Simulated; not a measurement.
Program: an electronic-structure code.

input.yaml

```yaml
accuracy: low
crystal:
  lattice:
    - [8.41428, 0.0, 0.0]
    - [-4.20714, 7.28698, 0.0]
    - [0.0, 0.0, 19.326943]
  atoms:
    - { symbol: Al, position: [0.0, 0.0, 0.0517412] }
    - { symbol: Al, position: [0.1666667, 0.3333333, 0.2254044] }
    - { symbol: Al, position: [0.3333333, 0.1666667, 0.1465614] }
    - { symbol: Pt, position: [0.1666667, 0.3333333, 0.0963432] }
    - { symbol: Pt, position: [0.3333333, 0.1666667, 0.2756226] }
    - { symbol: Al, position: [0.0, 0.5, 0.0517412] }
    - { symbol: Al, position: [0.1666667, 0.8333333, 0.2254044] }
    - { symbol: Al, position: [0.3333333, 0.6666667, 0.1465614] }
    - { symbol: Pt, position: [0.1666667, 0.8333333, 0.0963432] }
    - { symbol: Pt, position: [0.3333333, 0.6666667, 0.2756226] }
    - { symbol: Al, position: [0.5, 0.0, 0.0517412] }
    - { symbol: Al, position: [0.6666667, 0.3333333, 0.2254044] }
    - { symbol: Al, position: [0.8333333, 0.1666667, 0.1465614] }
    - { symbol: Pt, position: [0.6666667, 0.3333333, 0.0963432] }
    - { symbol: Pt, position: [0.8333333, 0.1666667, 0.2756226] }
    - { symbol: Al, position: [0.5, 0.5, 0.0517412] }
    - { symbol: Al, position: [0.6666667, 0.8333333, 0.2254044] }
    - { symbol: Al, position: [0.8333333, 0.6666667, 0.1465614] }
    - { symbol: Pt, position: [0.6666667, 0.8333333, 0.0963432] }
    - { symbol: Pt, position: [0.8333333, 0.6666667, 0.2756226] }
    - { symbol: Cl, position: [0.39462, 0.9307683, 0.5129917] }
    - { symbol: H, position: [0.4728064, 1.0953769, 0.5362753] }
basis:
  ecutwfc: 420.0
kpoints:
  mp_grid: { grid: [3, 3, 1] }
hamiltonian:
  xc: pbe
  dispersion: d3bj
scf:
  occupations: { method: fermi_dirac, width: 0.05 }
  lower_state_search: "off"
  max_iter: 52
md:
  timestep: 0.5
  n_steps: 25
  ensemble: nve
  initial_velocities: zero
  seed: 182655
  initial_site_velocities:
    - { site: 20, velocity: [0.018112, 0.0, -0.021585] }
    - { site: 21, velocity: [0.018112, 0.0, -0.021585] }
  constraints: [{ sites: [0, 5, 10, 15] }]
  dt: 0.5
```

Run as:

```bash
$ dft run input.yaml --threads 4 --pin off --max-ram 10240MiB --backend cpu --events-out ev --progress --plain --runs-dir out
```

**Question.** What does the program answer?

**Answer.** The program refused the input.

```
Error: YAML parse error: error: line 51 column 3: unknown field `dt`, expected one of timestep, n_steps, ensemble, temperature, temperature_schedule, friction, pressure, stress_2d, fix_cell, beads, quantum_up_to, nose_hoover, initial_velocities, initial_site_velocities, seed, constraints, density_extrapolation, masses
  --> <input>:51:3
   |
49 |     - { site: 21, velocity: [0.018112, 0.0, -0.021585] }
50 |   constraints: [{ sites: [0, 5, 10, 15] }]
51 |   dt: 0.5
   |   ^ unknown field `dt`, expected one of timestep, n_steps, ensemble, temperature, temperature_schedule, friction, pressure, stress_2d, fix_cell, beads, quantum_up_to, nose_hoover, initial_velocities, initial_site_velocities, seed, constraints, density_extrapolation, masses
52 | checkpoint: { write: ck, compress: false, write_wavefunctions: fals…
```

Cost: the PBE-D3(BJ) dynamics run behind this (22 atoms in its input) lasted 0.02 s of wall time on 4 threads of AMD EPYC 9R45 (Zen 5). The host was shared, so the time is rough. The program was a development build.
